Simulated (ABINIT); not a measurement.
Write the native input for ABINIT 10.8.3 (patched build) that does the following.

| Quantity | Value |
| --- | --- |
| Task | single point |
| Functional | HSE06 |
| Potentials or basis | SG15 NC PBE v1.2 |
| Cutoff | 599 eV |
| k mesh | 6 × 6 × 4 |
| Occupations | fixed |
| Spin | no spin polarisation |
| Most SCF steps | 60 |

The system is TiSeS.

```
Se Ti S
1.0
     3.48827    0.00000    0.00000
    -1.74413    3.02093    0.00000
     0.00000    0.00000    6.18189
Se Ti S
1 1 1
Direct
  0.66667 0.33333 0.24321
  0.33333 0.66667 0.98598
  0.00000 0.00000 0.77081
```

The cell comes from a database or a generator and needn't be the stable form of this composition.

These files were run (other wordings do the same):

run.abi

```
pp_dirpath "./"
pseudos "Se_ONCV_PBE-1.2.upf, Ti_ONCV_PBE-1.2.upf, S_ONCV_PBE-1.2.upf"

acell 3*1.0
rprim
     6.5918711321     0.0000000000     0.0000000000
    -3.2959355659     5.7087278588     0.0000000000
     0.0000000000     0.0000000000    11.6820861190
ntypat 3
znucl 34 22 16
natom 3
typat 1 2 3
xred
     0.6666666667     0.3333333333     0.2432106800
     0.3333333333     0.6666666667     0.9859768000
     0.0000000000     0.0000000000     0.7708135100

ecut 22.0

kptopt 1
ngkpt 6 6 4
nshiftk 1
shiftk 0.0 0.0 0.0

ixc -428

nband 14
occopt 1

nstep 60
diemac 6.0
toldfe 1.0e-7

iomode 3
prtwf 0
prtden 0
prteig 0
prtebands 0
enunit 2
prtvol 2
```

Potentials or basis: SG15 NC PBE v1.2.

Run with:

```console
$ mpirun --bind-to none -np 8 abinit run.abi > log 2>&1
```

Results of the run:

| Property | Result |
| --- | --- |
| Largest force | 0.203 eV/Å |
| Band gap on the k mesh | 0.23 eV, indirect (least direct gap 0.69 eV) |
| Valence electrons inside the program's atomic spheres | Se 3.31; Ti 9.34; S 3.94 |

Caveat: Libxc's HSE differs a little from that of other programs; the potentials were made for another functional, which shifts forces and pressure.

Wall time 81 min on 8 MPI ranks on Arm Neoverse V1, on a shared host, peak memory 1.1 GiB a rank.
